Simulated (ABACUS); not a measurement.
# HfB (Fm-3m) in ABACUS: equation of state

Aim: energy against volume of HfB in PBE, for its equilibrium volume and stiffness.

Everything below comes from runs of ABACUS 3.10.1. Logs are shortened: lines on timing, memory, paths and dates and some standing lists are left out, and cuts for length are marked.

## (1) The structure

Symmetry: Fm-3m, No. 225, cubic system. Conventional cell: a = 4.620 Å, b = 4.620 Å, c = 4.620 Å, α = 90.00°, β = 90.00°, γ = 90.00°. Hf (site symmetry m-3m) is surrounded by 6 B at 2.31 Å. B (site symmetry m-3m) has 6 Hf at 2.31 Å as nearest neighbours.

## (2) Equation of state, PBE, 11.59 Å³/atom (volume scaled by 0.94)

INPUT reads:

```
INPUT_PARAMETERS
suffix              HfB
calculation         scf
basis_type          pw
pseudo_dir          ./
symmetry            1
dft_functional      pbe
ecutwfc             76
pseudo_rcut         10
nspin               1
nbands              12
ks_solver           dav
smearing_method     fd
smearing_sigma      0.00367493
scf_thr             1e-08
scf_nmax            100
mixing_type         broyden
mixing_beta         0.7
cal_force           1
cal_stress          1
kpar                4
```

STRU reads:

```
ATOMIC_SPECIES
Hf 178.4900 Hf.upf
B 10.8100 B.upf

LATTICE_CONSTANT
1.8897261246

LATTICE_VECTORS
0.0000000000 2.2628439111 2.2628439111
2.2628439111 0.0000000000 2.2628439111
2.2628439111 2.2628439111 0.0000000000

ATOMIC_POSITIONS
Direct

Hf
0.0
1
0.5000000000 0.5000000000 0.5000000000 1 1 1

B
0.0
1
0.0000000000 0.0000000000 0.0000000000 1 1 1
```

KPT reads:

```
K_POINTS
0
Gamma
10 10 10 0 0 0
```

Potentials or basis: PseudoDojo NC SR 0.4.1 PBE standard, plane waves.

On the command line:

```bash
$ OMP_NUM_THREADS=1 mpirun -np 4 abacus > log
```

running log:

```text
ABACUS v3.10.1

               Atomic-orbital Based Ab-initio Computation at UStc

 ------------------------------------------------------------------------------------

 READING GENERAL INFORMATION
                           global_out_dir = OUT.HfB/
                           global_in_card = INPUT
                               pseudo_dir = ./
                              orbital_dir =
                                    DSIZE = 4
                                    GSIZE = 1

 READING UNITCELL INFORMATION
                                    ntype = 2
                  lattice constant (Bohr) = 1.88973
              lattice constant (Angstrom) = 1

 READING ATOM TYPE 1
                               atom label = Hf
                      L=0, number of zeta = 1
                      L=1, number of zeta = 1
                      L=2, number of zeta = 1
             number of atom for this type = 1

 READING ATOM TYPE 2
                               atom label = B
                      L=0, number of zeta = 1
                      L=1, number of zeta = 1
                      L=2, number of zeta = 1
             number of atom for this type = 1

                        TOTAL ATOM NUMBER = 2
DIRECT COORDINATES
    atom                   x                   y                   z     mag                  vx                  vy                  vz
taud_Hf1            0.5000000000        0.5000000000        0.5000000000  0.0000        0.0000000000        0.0000000000        0.0000000000
taud_B1            0.0000000000        0.0000000000        0.0000000000  0.0000        0.0000000000        0.0000000000        0.0000000000

                          Volume (Bohr^3) = 156.383
                             Volume (A^3) = 23.1736

 Lattice vectors: (Cartesian coordinate: in unit of a_0)
                   +0            +2.26284            +2.26284
             +2.26284                  +0            +2.26284
             +2.26284            +2.26284                  +0
 Reciprocal vectors: (Cartesian coordinate: in unit of 2 pi/a_0)
            -0.220961           +0.220961           +0.220961
            +0.220961           -0.220961           +0.220961
            +0.220961           +0.220961           -0.220961
 The esolver type has been set to : ksdft_pw

                PAO radial cut off (Bohr) = 10

 Read in pseudopotential file is Hf.upf
                     pseudopotential type = NC
          exchange-correlation functional = PBE
                 nonlocal core correction = 1
                        valence electrons = 12
                                     lmax = 3
                           number of zeta = 4
                     number of projectors = 8
                           L of projector = 0
                           L of projector = 0
                           L of projector = 1
                           L of projector = 1
                           L of projector = 2
                           L of projector = 2
                           L of projector = 3
                           L of projector = 3
                PAO radial cut off (Bohr) = 10

 Read in pseudopotential file is B.upf
                     pseudopotential type = NC
          exchange-correlation functional = PBE
                 nonlocal core correction = 1
                        valence electrons = 3
                                     lmax = 1
                           number of zeta = 2
                     number of projectors = 4
                           L of projector = 0
                           L of projector = 0
                           L of projector = 1
                           L of projector = 1
     initial pseudo atomic orbital number = 14

 SETUP THE ELECTRONS NUMBER
            electron number of element Hf = 12
      total electron number of element Hf = 12
             electron number of element B = 3
       total electron number of element B = 3
            AUTOSET number of electrons:  = 15
                           occupied bands = 8
                                   NBANDS = 12
                                   NLOCAL = 18

%%%%%%%%%%%%%%%%%%%%%%%%%%%%%%%%%%%%%%%%%%%%%%%%%%%%%%%%%%%%%%%%%%%%%%%%%%%%%%%%%%%%%%%%%%%%%%%%%%%%%%%%%%
 Warning: the number of valence electrons in pseudopotential > 4 for Hf: [Xe] 4f14 5d2 6s2
 Pseudopotentials with additional electrons can yield (more) accurate outcomes, but may be less efficient.
 If you're confident that your chosen pseudopotential is appropriate, you can safely ignore this warning.
%%%%%%%%%%%%%%%%%%%%%%%%%%%%%%%%%%%%%%%%%%%%%%%%%%%%%%%%%%%%%%%%%%%%%%%%%%%%%%%%%%%%%%%%%%%%%%%%%%%%%%%%%%

 SETUP THE PLANE WAVE BASIS
 energy cutoff for charge/potential (unit:Ry) = 304
            fft grid for charge/potential = [ 36, 36, 36 ]
[... 62 lines left out ...]
                                    ibrav = 2
                       right hand lattice = 1
(for k-lattice: )
                             BRAVAIS TYPE = 2
                     BRAVAIS LATTICE NAME = 02. Cubic I (body-centered)
                                    ibrav = 2
                       right hand lattice = 1
                        ROTATION MATRICES = 48
                               nkstot_ibz = 47
K-POINTS REDUCTION ACCORDING TO SYMMETRY
     IBZ    DIRECT_X    DIRECT_Y    DIRECT_Z  WEIGHT  ibz2bz
       1  0.00000000  0.00000000  0.00000000  0.0010       0
       2  0.10000000  0.10000000  0.10000000  0.0080       1
       3  0.20000000  0.20000000  0.20000000  0.0080       2
       4  0.30000000  0.30000000  0.30000000  0.0080       3
       5  0.40000000  0.40000000  0.40000000  0.0080       4
       6  0.50000000  0.50000000  0.50000000  0.0040       5
[... 22 lines left out ...]
      29  0.50000000  0.50000000  0.10000000  0.0240      45
      30 -0.20000000  0.40000000  0.40000000  0.0120      46
[... 17 further k points ...]

                               nkstot now = 47
[... K-POINTS DIRECT COORDINATES: 47 rows ...]

           k-point number in this process = 12
       minimum distributed K point number = 11
[... stars of the k points ...]

[... K-POINTS CARTESIAN COORDINATES: 12 rows ...]

[... K-POINTS DIRECT COORDINATES: 12 rows ...]

 SETUP PLANE WAVES FOR WAVE FUNCTIONS
     energy cutoff for wavefunc (unit:Ry) = 76
              fft grid for wave functions = [ 36, 36, 36 ]
                    number of plane waves = 2109
                         number of sticks = 211

 PARALLEL PW FOR WAVE FUNCTIONS
     PROC   COLUMNS(POT)             PW
        1            211           2109
 --------------- sum -------------------
        1            211           2109

 SETUP NONLOCAL PSEUDOPOTENTIALS IN PLANE WAVE BASIS
 Hf non-local projectors:
 projector 1 L=0
 projector 2 L=0
 projector 3 L=1
 projector 4 L=1
 projector 5 L=2
 projector 6 L=2
 projector 7 L=3
 projector 8 L=3
 B non-local projectors:
 projector 1 L=0
 projector 2 L=0
 projector 3 L=1
 projector 4 L=1
      TOTAL NUMBER OF NONLOCAL PROJECTORS = 40

 Init Non-Local PseudoPotential table :
 Init Non-Local-Pseudopotential done.

                                     npwx = 1807

 Make real space PAO into reciprocal space.
       max mesh points in Pseudopotential = 1001
     dq(describe PAO in reciprocal space) = 0.01
                                    max q = 1050

 number of pseudo atomic orbitals for Hf is 4
WARNING: norm of atomic wavefunction # 3 of atomic type Hf is 0.999757, renormalized
WARNING: norm of atomic wavefunction # 4 of atomic type Hf is 0.999781, renormalized

 number of pseudo atomic orbitals for B is 2
WARNING: norm of atomic wavefunction # 2 of atomic type B is 0.999877, renormalized

 -------------------------------------------
 SELF-CONSISTENT
 -------------------------------------------
                                 init_chg = atomic

 PW ALGORITHM --------------- ION=   1  ELEC=   1--------------------------------

 Density error is 0.187759346272
                          Error Threshold = 0.01
----------------------------------------------------------
     Energy           Rydberg                 eV
----------------------------------------------------------
 E_KohnSham     -118.6587347414      -1614.4349099535
 E_Harris       -119.9428264261      -1631.9058736195
 E_Fermi        1.1405394720         15.5178356132
----------------------------------------------------------
[... 63 lines left out ...]
 Density error is 1.07420987284e-09
                          Error Threshold = 8.00502016501e-10
----------------------------------------------------------
     Energy           Rydberg                 eV
----------------------------------------------------------
 E_KohnSham     -118.7188101326      -1615.2522775829
 E_KS(sigma->0) -118.7184941617      -1615.2479785789
 E_Harris       -118.7189014517      -1615.2535200439
 E_band         -5.1921286855        -70.6425348726
 E_one_elec     -8.8333080090        -120.1833211110
 E_Hartree      12.6125090708        171.6019894401
 E_xc           -31.3004256117       -425.8641381445
 E_Ewald        -91.1969536410       -1240.7982097596
 E_entropy(-TS) -0.0006319417        -0.0085980079
 E_descf        0.0000000000         0.0000000000
 E_exx          0.0000000000         0.0000000000
 E_Fermi        1.1662840777         15.8681089429
----------------------------------------------------------

 charge density convergence is achieved
 final etot is -1615.2522776 eV
 EFERMI = 15.868108943 eV

 STATE ENERGY(eV) AND OCCUPATIONS    NSPIN == 1
 1/12 kpoint (Cartesian) = 0.0000 0.0000 0.0000 (1807 pws)
       1       -43.5636     0.00200000
       2       -12.0672     0.00200000
       3       -12.0672     0.00200000
       4       -12.0672     0.00200000
       5        6.12201     0.00200000
       6        18.1487    3.10719e-23
       7        18.1487    3.10719e-23
       8        18.1487    3.10719e-23
       9        20.0413    1.12908e-39
      10        20.0413    1.12908e-39
      11        20.3549    2.13383e-42
      12        20.3549    2.13383e-42
[... 57 lines left out ...]
 6/12 kpoint (Cartesian) = 0.11048 0.11048 0.11048 (1772 pws)
       1       -43.5019     0.00800000
       2       -12.9818     0.00800000
       3       -12.1617     0.00800000
       4       -12.1617     0.00800000
       5        10.6616     0.00800000
       6        12.0873     0.00800000
       7        14.3699     0.00800000
       8        14.3699     0.00800000
       9        22.8551    1.64151e-63
      10        22.8551    1.64151e-63
      11        24.0118    1.47124e-73
      12        24.7264    9.13792e-80

[... levels at 6 further k points ...]

------------------------------------------------------------------------------------------
 TOTAL-FORCE (eV/Angstrom)
------------------------------------------------------------------------------------------
                       Hf1         0.0000000000         0.0000000000         0.0000000000
                        B1         0.0000000000         0.0000000000         0.0000000000
------------------------------------------------------------------------------------------

----------------------------------------------------------------
 TOTAL-STRESS (KBAR)
----------------------------------------------------------------
       499.3254618666         0.0000000000         0.0000000000
        -0.0000000000       499.3254618666         0.0000000000
        -0.0000000000         0.0000000000       499.3254618666
----------------------------------------------------------------
 TOTAL-PRESSURE: 499.325462 KBAR

 --------------------------------------------
 !FINAL_ETOT_IS -1615.2522775828585964 eV
 --------------------------------------------
```

Wall time 2.4 s (4 MPI ranks of AMD EPYC 9R45 (Zen 5), shared host); peak memory 0.28 GiB.

What came out:

```yaml
Free_energy: -1615.2523 eV
Pressure: 49.9 GPa
Band_gap_on_the_k_mesh: none (metal or under the smearing width)
```

## (3) Equation of state, PBE, 11.83 Å³/atom (volume scaled by 0.96)

INPUT is that of step 2.

STRU: that of step 2 with these lines changed.

```diff
@@ -8,5 +8,5 @@
 LATTICE_VECTORS
-0.0000000000 2.2628439111 2.2628439111
-2.2628439111 0.0000000000 2.2628439111
-2.2628439111 2.2628439111 0.0000000000
+0.0000000000 2.2787799567 2.2787799567
+2.2787799567 0.0000000000 2.2787799567
+2.2787799567 2.2787799567 0.0000000000
```

KPT is that of step 2.

Potentials or basis: PseudoDojo NC SR 0.4.1 PBE standard, plane waves.

On the command line:

```bash
$ OMP_NUM_THREADS=1 mpirun -np 4 abacus > log
```

Run time: 2.6 s. Hardware: 4 MPI ranks of AMD EPYC 9R45 (Zen 5), shared host; peak memory 0.28 GiB.

The run converged. Its results:

```yaml
Free_energy: -1615.3951 eV
Pressure: 42.9 GPa
Band_gap_on_the_k_mesh: none (metal or under the smearing width)
```

## (4) Equation of state, PBE, 12.08 Å³/atom (volume scaled by 0.98)

INPUT is that of step 3.

STRU: that of step 3 with these lines changed.

```diff
@@ -8,5 +8,5 @@
 LATTICE_VECTORS
-0.0000000000 2.2787799567 2.2787799567
-2.2787799567 0.0000000000 2.2787799567
-2.2787799567 2.2787799567 0.0000000000
+0.0000000000 2.2944961772 2.2944961772
+2.2944961772 0.0000000000 2.2944961772
+2.2944961772 2.2944961772 0.0000000000
```

KPT is that of step 3.

On the command line:

```bash
$ OMP_NUM_THREADS=1 mpirun -np 4 abacus > log
```

Run time: 2.6 s. Hardware: 4 MPI ranks of AMD EPYC 9R45 (Zen 5), shared host; peak memory 0.28 GiB.

It converged, with:

- Free energy: -1615.5173 eV
- Pressure: 36.5 GPa
- Band gap on the k mesh: none (metal or under the smearing width)

## (5) Equation of state, PBE, 12.33 Å³/atom

INPUT is that of step 4.

STRU: that of step 4 with these lines changed.

```diff
@@ -8,5 +8,5 @@
 LATTICE_VECTORS
-0.0000000000 2.2944961772 2.2944961772
-2.2944961772 0.0000000000 2.2944961772
-2.2944961772 2.2944961772 0.0000000000
+0.0000000000 2.3100000000 2.3100000000
+2.3100000000 0.0000000000 2.3100000000
+2.3100000000 2.3100000000 0.0000000000
```

KPT is that of step 4.

On the command line:

```bash
$ OMP_NUM_THREADS=1 mpirun -np 4 abacus > log
```

It took 2.9 s on 4 MPI ranks of AMD EPYC 9R45 (Zen 5), shared host; peak memory 0.28 GiB.

Results (log left out):

| Property | Result |
| --- | --- |
| Free energy | -1615.6206 eV |
| Pressure | 30.7 GPa |
| Band gap on the k mesh | none (metal or under the smearing width) |

## (6) Equation of state, PBE, 12.57 Å³/atom (volume scaled by 1.02)

INPUT is that of step 5.

STRU: that of step 5 with these lines changed.

```diff
@@ -8,5 +8,5 @@
 LATTICE_VECTORS
-0.0000000000 2.3100000000 2.3100000000
-2.3100000000 0.0000000000 2.3100000000
-2.3100000000 2.3100000000 0.0000000000
+0.0000000000 2.3252984591 2.3252984591
+2.3252984591 0.0000000000 2.3252984591
+2.3252984591 2.3252984591 0.0000000000
```

KPT is that of step 5.

Potentials or basis: PseudoDojo NC SR 0.4.1 PBE standard, plane waves.

On the command line:

```bash
$ OMP_NUM_THREADS=1 mpirun -np 4 abacus > log
```

running log:

```text
ABACUS v3.10.1

               Atomic-orbital Based Ab-initio Computation at UStc

 ------------------------------------------------------------------------------------

 READING GENERAL INFORMATION
                           global_out_dir = OUT.HfB/
                           global_in_card = INPUT
                               pseudo_dir = ./
                              orbital_dir =
                                    DSIZE = 4
                                    GSIZE = 1

 READING UNITCELL INFORMATION
                                    ntype = 2
                  lattice constant (Bohr) = 1.88973
              lattice constant (Angstrom) = 1

 READING ATOM TYPE 1
[... 445 lines left out ...]
       1       -45.2828     0.00800000
       2       -14.5182     0.00800000
       3       -13.9092     0.00800000
       4       -13.9092     0.00800000
       5        9.58135     0.00800000
       6        10.4054     0.00800000
       7        13.1947     0.00800000
       8        13.1947     0.00800000
       9        20.9588    1.00637e-58
      10        20.9588    1.00637e-58
      11        21.9638    1.87574e-67
      12        22.9114    1.10205e-75

[... levels at 6 further k points ...]

------------------------------------------------------------------------------------------
 TOTAL-FORCE (eV/Angstrom)
------------------------------------------------------------------------------------------
                       Hf1         0.0000000000         0.0000000000         0.0000000000
                        B1         0.0000000000         0.0000000000         0.0000000000
------------------------------------------------------------------------------------------

----------------------------------------------------------------
 TOTAL-STRESS (KBAR)
----------------------------------------------------------------
       252.9890552452         0.0000000000         0.0000000000
         0.0000000000       252.9890552452        -0.0000000000
         0.0000000000        -0.0000000000       252.9890552452
----------------------------------------------------------------
 TOTAL-PRESSURE: 252.989055 KBAR

 --------------------------------------------
 !FINAL_ETOT_IS -1615.7066924523817306 eV
 --------------------------------------------
```

Run time: 2.9 s. Hardware: 4 MPI ranks of AMD EPYC 9R45 (Zen 5), shared host; peak memory 0.32 GiB.

What came out:

* Free energy: -1615.7067 eV
* Pressure: 25.3 GPa
* Band gap on the k mesh: none (metal or under the smearing width)

## (7) Equation of state, PBE, 12.82 Å³/atom (volume scaled by 1.04)

INPUT is that of step 6.

STRU: that of step 6 with these lines changed.

```diff
@@ -8,5 +8,5 @@
 LATTICE_VECTORS
-0.0000000000 2.3252984591 2.3252984591
-2.3252984591 0.0000000000 2.3252984591
-2.3252984591 2.3252984591 0.0000000000
+0.0000000000 2.3403982228 2.3403982228
+2.3403982228 0.0000000000 2.3403982228
+2.3403982228 2.3403982228 0.0000000000
```

KPT is that of step 6.

On the command line:

```bash
$ OMP_NUM_THREADS=1 mpirun -np 4 abacus > log
```

It took 2.9 s on 4 MPI ranks of AMD EPYC 9R45 (Zen 5), shared host; peak memory 0.28 GiB.

It converged, with:

```yaml
Free_energy: -1615.7770 eV
Pressure: 20.4 GPa
Band_gap_on_the_k_mesh: none (metal or under the smearing width)
```

## (8) Equation of state, PBE, 13.07 Å³/atom (volume scaled by 1.06)

INPUT is that of step 7.

STRU: that of step 7 with these lines changed.

```diff
@@ -8,5 +8,5 @@
 LATTICE_VECTORS
-0.0000000000 2.3403982228 2.3403982228
-2.3403982228 0.0000000000 2.3403982228
-2.3403982228 2.3403982228 0.0000000000
+0.0000000000 2.3553056198 2.3553056198
+2.3553056198 0.0000000000 2.3553056198
+2.3553056198 2.3553056198 0.0000000000
```

KPT is that of step 7.

On the command line:

```bash
$ OMP_NUM_THREADS=1 mpirun -np 4 abacus > log
```

Run time: 2.6 s. Hardware: 4 MPI ranks of AMD EPYC 9R45 (Zen 5), shared host; peak memory 0.32 GiB.

It converged, with:

| Quantity | Value |
| --- | --- |
| Free energy | -1615.8328 eV |
| Pressure | 15.9 GPa |
| Band gap on the k mesh | none (metal or under the smearing width) |

## (9) Equation of state, PBE

Potentials or basis: PseudoDojo NC SR 0.4.1 PBE standard, plane waves.

This step only gathers the single runs of the series.

What came out:

```
Equilibrium volume : 14.16 Å³/atom (rough: see the caveat)
Bulk modulus       : 169 GPa (rough)
```

Energy against volume, from the lowest point:
| volume (Å³/atom) | energy (meV/atom) |
| --- | --- |
| 11.587 | 290.25 |
| 11.833 | 218.83 |
| 12.080 | 157.74 |
| 12.326 | 106.07 |
| 12.573 | 63.04 |
| 12.819 | 27.90 |
| 13.066 | 0.00 |

Caveat: the minimum lies near or beyond the end of the volumes run.
